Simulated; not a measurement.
# Rh: grain boundaries, part 3 of 4

The question, for Rh: the energy and extra width of a symmetric tilt boundary. The parent is relaxed first.

DFT PBE, scalar-relativistic, plane waves, PAW. Earlier steps stand in the parts before.

### Step 9. The output, continued: symmetric tilt boundary Sigma 3 (1 1 1), mirror on a plane, shift [0, 0]

The COD entry's cell or inner coordinates are ideal or old and differ from later refinements, so a difference from it is no clean test against experiment.

The log, continued:

```text
  Σ components = -76834.649713   (vs F -76834.649713, Δ=0.00e0)
--- Forces (eV/Å), atoms counted from 1 ---
  atom   1  Rh    -0.00000000     0.00000000     0.00000000
  atom   2  Rh    -0.00000000    -0.00000000    -0.00012746
  atom   3  Rh     0.00000000     0.00000000     0.00066879
  atom   4  Rh     0.00000000     0.00000000     0.00000000
  atom   5  Rh    -0.00000000    -0.00000000    -0.00066879
  atom   6  Rh     0.00000000     0.00000000     0.00012746
  atom   7  Rh    -0.00000000    -0.00000000     0.00012746
  atom   8  Rh     0.00000000     0.00000000    -0.00066879
  atom   9  Rh     0.00000000     0.00000000     0.00000000
  atom  10  Rh     0.00000000    -0.00000000     0.00066879
  atom  11  Rh     0.00000000     0.00000000    -0.00012746
  atom  12  Rh     0.00000000    -0.00000000    -0.00000000
  max |Σ_I F_I| component: 9.83e-18 eV/Å
--- Stress (GPa, compression-positive) ---
       -0.053797       0.000000      -0.000000
        0.000000      -0.053797      -0.000000
       -0.000000      -0.000000      -0.000189
  P = ⅓ Tr σ = -0.0359 GPa (-0.359 kbar)
--- Band table (eV; the first three rows and the last of 38) ---
  k-point 0: bands = ["-57.0448", "-57.0394", "-57.0365", "-57.0216", "-57.0168", "-56.9972", "-56.9892", "-56.9686", "-56.9660", "-56.9509", "-56.9456", "-56.9410", "-25.2166", "-25.1732", "-25.1716", "-25.0601", "-25.0407", "-24.8828", "-24.8804", "-24.7138", "-24.7072", "-24.6360", "-24.6360", "-24.6322", "-24.6322", "-24.6263", "-24.6263", "-24.6121", "-24.6121", "-24.6119", "-24.6119", "-24.5935", "-24.5935", "-24.5850", "-24.5826", "-24.5826", "-24.5818", "-24.5648", "-24.5648", "-24.5631", "-24.5631", "-24.5496", "-24.5496", "-24.5432", "-24.5432", "-24.5395", "-24.5395", "-24.5365", "13.9694", "14.2374", "14.2435", "14.9610", "14.9671", "15.7371", "15.7459", "15.8297", "15.8870", "15.8924", "15.9762", "15.9827", "18.4667", "18.4928", "18.6564", "18.6733", "18.6781", "18.6922", "18.7247", "18.7247", "18.7541", "18.7541", "18.7889", "18.7978", "18.7978", "18.8395", "18.8395", "18.8480", "18.8480", "18.8823", "18.8823", "18.9865", "18.9865", "19.0264", "19.0264", "19.0569", "19.0569", "19.0970", "19.0970", "19.1400", "19.1400", "19.2136", "19.2136", "19.8436", "19.8601", "20.5626", "20.5626", "20.5647", "20.5647", "20.7663", "20.7663", "20.7849", "20.7849", "20.8349", "20.8349", "20.9710", "20.9710", "21.1510", "21.1510", "21.5168", "21.5168", "21.5592", "21.5760", "21.6619", "21.6619", "22.0236", "22.0236", "22.1334", "22.1334", "22.2781", "22.2781", "22.5226", "30.1713", "31.3903", "31.4489"]
  k-point 1: bands = ["-57.0431", "-57.0431", "-57.0298", "-57.0298", "-57.0069", "-57.0069", "-56.9794", "-56.9794", "-56.9569", "-56.9569", "-56.9426", "-56.9426", "-25.2054", "-25.2054", "-25.1201", "-25.1201", "-24.9689", "-24.9689", "-24.7934", "-24.7934", "-24.6388", "-24.6388", "-24.6346", "-24.6346", "-24.6346", "-24.6346", "-24.6212", "-24.6212", "-24.6212", "-24.6212", "-24.6013", "-24.6013", "-24.6013", "-24.6013", "-24.5747", "-24.5747", "-24.5747", "-24.5747", "-24.5546", "-24.5546", "-24.5546", "-24.5546", "-24.5484", "-24.5484", "-24.5409", "-24.5409", "-24.5409", "-24.5409", "14.0383", "14.0383", "14.5600", "14.5600", "15.3903", "15.3903", "15.8458", "15.8458", "15.9339", "15.9339", "15.9459", "15.9459", "18.4779", "18.4779", "18.5713", "18.5713", "18.7400", "18.7400", "18.7400", "18.7400", "18.7594", "18.7594", "18.7996", "18.7996", "18.7996", "18.7996", "18.9013", "18.9013", "18.9013", "18.9013", "18.9710", "18.9710", "18.9710", "18.9710", "19.0908", "19.0908", "19.0908", "19.0908", "19.1380", "19.1380", "19.1806", "19.1806", "19.1806", "19.1806", "20.5649", "20.5649", "20.5649", "20.5649", "20.7070", "20.7070", "20.7745", "20.7745", "20.7745", "20.7745", "20.8821", "20.8821", "20.8821", "20.8821", "21.3161", "21.3161", "21.3161", "21.3161", "21.8566", "21.8566", "21.8566", "21.8566", "22.2304", "22.2304", "22.2304", "22.2304", "22.2510", "22.2510", "30.5166", "30.5166", "32.6399"]
  k-point 2: bands = ["-57.0387", "-57.0335", "-57.0306", "-57.0162", "-57.0115", "-56.9926", "-56.9846", "-56.9649", "-56.9622", "-56.9477", "-56.9424", "-56.9379", "-25.2017", "-25.1609", "-25.1593", "-25.0544", "-25.0353", "-24.8869", "-24.8850", "-24.7294", "-24.7230", "-24.6706", "-24.6656", "-24.6599", "-24.6471", "-24.6430", "-24.6427", "-24.6418", "-24.6371", "-24.6219", "-24.6217", "-24.6187", "-24.6129", "-24.6121", "-24.6081", "-24.6020", "-24.5911", "-24.5846", "-24.5817", "-24.5761", "-24.5721", "-24.5702", "-24.5607", "-24.5601", "-24.5558", "-24.5494", "-24.5453", "-24.5418", "14.2116", "14.4720", "14.4781", "15.1814", "15.1872", "15.9580", "15.9679", "16.0218", "16.0797", "16.0899", "16.1880", "16.1913", "18.2541", "18.3049", "18.3331", "18.3743", "18.4984", "18.5513", "18.5665", "18.5985", "18.6062", "18.7284", "18.8079", "18.8406", "18.8690", "18.8900", "18.9006", "18.9519", "18.9544", "19.0048", "19.0136", "19.0153", "19.0580", "19.0631", "19.0945", "19.1501", "19.1606", "19.2128", "19.2322", "19.2425", "19.2841", "19.3046", "19.3152", "19.3814", "19.4320", "20.2354", "20.3066", "20.4404", "20.4798", "20.4827", "20.5255", "20.5739", "20.5893", "20.7903", "20.8083", "20.8891", "20.8978", "20.9521", "21.0494", "21.1834", "21.2928", "21.3991", "21.5495", "21.6797", "22.0512", "22.1519", "22.1733", "22.2477", "22.3017", "23.3180", "23.3629", "24.1005", "30.1269", "31.4240", "31.4710"]
  k-point 37: bands = ["-56.9202", "-56.9202", "-56.9199", "-56.9199", "-56.9199", "-56.9199", "-56.9161", "-56.9161", "-56.9161", "-56.9161", "-56.9041", "-56.9041", "-25.0739", "-25.0739", "-25.0617", "-25.0617", "-25.0616", "-25.0616", "-25.0325", "-25.0325", "-25.0259", "-25.0259", "-25.0253", "-25.0253", "-24.9766", "-24.9766", "-24.9636", "-24.9636", "-24.9602", "-24.9602", "-24.9183", "-24.9183", "-24.9092", "-24.9092", "-24.8982", "-24.8982", "-24.7550", "-24.7550", "-24.7212", "-24.7212", "-24.7167", "-24.7167", "-24.7149", "-24.7149", "-24.6983", "-24.6983", "-24.6952", "-24.6952", "16.8332", "16.8332", "16.9190", "16.9190", "16.9891", "16.9891", "17.1049", "17.1049", "17.1885", "17.1885", "17.3353", "17.3353", "17.5388", "17.5388", "17.5976", "17.5976", "17.6199", "17.6199", "17.7270", "17.7270", "17.7605", "17.7605", "17.8916", "17.8916", "18.6289", "18.6289", "18.6339", "18.6339", "18.6854", "18.6854", "18.8268", "18.8268", "18.8594", "18.8594", "18.8945", "18.8945", "20.0474", "20.0474", "20.4263", "20.4263", "20.4595", "20.4595", "20.4790", "20.4790", "20.5492", "20.5492", "20.8785", "20.8785", "21.7973", "21.7973", "21.8026", "21.8026", "21.8427", "21.8427", "22.1001", "22.1001", "22.1180", "22.1180", "22.1376", "22.1376", "28.3061", "28.3061", "28.3499", "28.3499", "28.3850", "28.3850", "28.6027", "28.6027", "28.6724", "28.6724", "28.8533", "28.8533", "29.7765", "29.7765", "30.3544"]
--- Relaxed structure (3 steps of the walk, 3 accepted, 1 SCFs on fresh bases) ---
  F+E_penalty+E_count = -76834.64971308 eV   max|allowed force component| = 6.688e-4 eV/Å   (the final SCF, on the basis selected at the relaxed cell)
  cell:  # Å, volume = 168.6128 Å³
    - [2.708203456423543, 1.1210074924380124e-100, 0.0]
    - [-1.3541017282117715, 2.3453729918796116, 0.0]
    - [0.0, 0.0, 26.545895234187714]
  atoms:
    - { symbol: Rh, position: [4.03663037596329e-33, 9.712087752410112e-35, 4.08595301791788e-21] }
    - { symbol: Rh, position: [0.33333333333333326, 0.6666666666666665, 0.08355822744938007] }
    - { symbol: Rh, position: [0.6666666666666665, 0.33333333333333326, 0.16661733936523118] }
    - { symbol: Rh, position: [-5.551115123125783e-17, 0.9999999999999999, 0.25] }
    - { symbol: Rh, position: [0.33333333333333326, 0.6666666666666665, 0.3333826606347688] }
    - { symbol: Rh, position: [0.6666666666666665, 0.33333333333333326, 0.41644177255062] }
    - { symbol: Rh, position: [0.33333333333333326, 0.6666666666666665, 0.9164417725506199] }
    - { symbol: Rh, position: [0.6666666666666665, 0.33333333333333326, 0.8333826606347688] }
    - { symbol: Rh, position: [-5.551115123125783e-17, 0.9999999999999999, 0.75] }
    - { symbol: Rh, position: [0.33333333333333326, 0.6666666666666665, 0.666617339365231] }
    - { symbol: Rh, position: [0.6666666666666665, 0.33333333333333326, 0.58355822744938] }
    - { symbol: Rh, position: [-5.551115123125783e-17, 0.9999999999999999, 0.5] }
--- Löwdin populations: 12 sites ---
  site symbol       q [e]
     0     Rh     16.9012
     1     Rh     16.8968
     2     Rh     16.8948
     3     Rh     16.9001
     4     Rh     16.8948
     5     Rh     16.8968
     6     Rh     16.8968
     7     Rh     16.8948
     8     Rh     16.9001
     9     Rh     16.8948
    10     Rh     16.8968
    11     Rh     16.9012
  spilling = 0.006034 (of n_electrons = 204.000000)
```

Wall time 29 s (2 threads of AMD EPYC 9R45 (Zen 5), shared host); peak memory 0.95 GiB.

Step by step:

| step | energy from step 1 (eV/cell) | largest force component (eV/Å) | pressure (GPa) | volume (Å³) |
| --- | --- | --- | --- | --- |
| 1 | 0.0000 | 0.0846 | 0.07 | 168.54 |
| 2 | -0.0008 | 0.0383 | -0.11 | 168.66 |
| 3 | -0.0011 | 0.0007 | -0.04 | 168.61 |
| 4 | -0.0012 | 0.0007 | -0.04 | 168.61 |

Step 1 is the start. Step 4 repeats the geometry before on a plane-wave basis chosen anew for that cell, so the energy can jump there without any move; the table keeps such jumps.

| input's cell | before | after | change |
| --- | --- | --- | --- |
| a (Å) | 2.708 | 2.708 | +0.0 % |
| b (Å) | 2.708 | 2.708 | +0.0 % |
| c (Å) | 26.535 | 26.546 | +0.0 % |
| volume (Å³/atom) | 14.05 | 14.05 | +0.0 % |

The largest move, 0.01 Å, apart from the change of the cell, is shared by several atoms, Rh2 among them.

Site by site:

| atom | Löwdin electrons |
| --- | --- |
| Rh1 | 16.90 |
| Rh2 | 16.90 |
| Rh3 | 16.89 |
| Rh4 | 16.90 |
| Rh5 | 16.89 |
| Rh6 | 16.90 |
| Rh7 | 16.90 |
| Rh8 | 16.89 |
| Rh9 | 16.90 |
| Rh10 | 16.89 |
| Rh11 | 16.90 |
| Rh12 | 16.90 |

The Löwdin counts miss 1.23 of the 204 electrons, which the atomic orbitals do not span, so they are no charges.

Density in a lattice plane of the grid's cell (edges 2.71 and 26.55 Å, at 0.000 of the third edge), which holds Rh.

Ten even steps from ' ' (0.22 e/Å³) to '@' (15.12 e/Å³):
```
            
            
            
            
@@++      ++
            
            
            
            
@@++      ++
            
            
            
            
@@++      ++
            
            
            
            
@@++      ++
```
Columns run along the first of these edges and rows up along the second, over one cell in 6 and 20 even steps from the bottom left corner. Atoms in the plane (fractional): Rh at (0.00, 0.00), Rh at (1.00, 0.25), Rh at (1.00, 0.75), Rh at (1.00, 0.50).

ELF in the same plane.

Values, 12 rows by 6 columns:
```
0.27 0.23 0.34 0.47 0.34 0.23
0.27 0.23 0.34 0.47 0.34 0.23
0.77 0.73 0.35 0.27 0.35 0.73
0.27 0.23 0.34 0.47 0.34 0.23
0.26 0.23 0.34 0.47 0.34 0.23
0.77 0.72 0.35 0.27 0.35 0.72
0.26 0.23 0.34 0.47 0.34 0.23
0.27 0.23 0.34 0.47 0.34 0.23
0.77 0.73 0.35 0.27 0.35 0.73
0.27 0.23 0.34 0.47 0.34 0.23
0.27 0.23 0.34 0.47 0.34 0.23
0.77 0.73 0.35 0.27 0.35 0.73
```
Columns run along the first of these edges and rows up along the second, over one cell in 6 and 12 even steps from the bottom left corner. Atoms in the plane (fractional): Rh at (0.00, 0.00), Rh at (1.00, 0.25), Rh at (1.00, 0.75), Rh at (1.00, 0.50).

Both are smooth fields of the valence electrons: close to the nuclei they are not physical.

Derived from the relaxed structure:

| Property | Result |
| --- | --- |
| boundary energy (mJ/m²) | 88 |
| excess width (Å) | 0.01 |
| gap on the mesh (eV) | 0 |

### Step 10. Building the Σ3 (111) boundary, mirror on a plane, shift [0, 0]


The cell holds 12 Rh: a = 2.708 Å, b = 2.708 Å, c = 26.546 Å, α = 90.00°, β = 90.00°, γ = 120.00°.

(Part 3 of 4 ends here.)
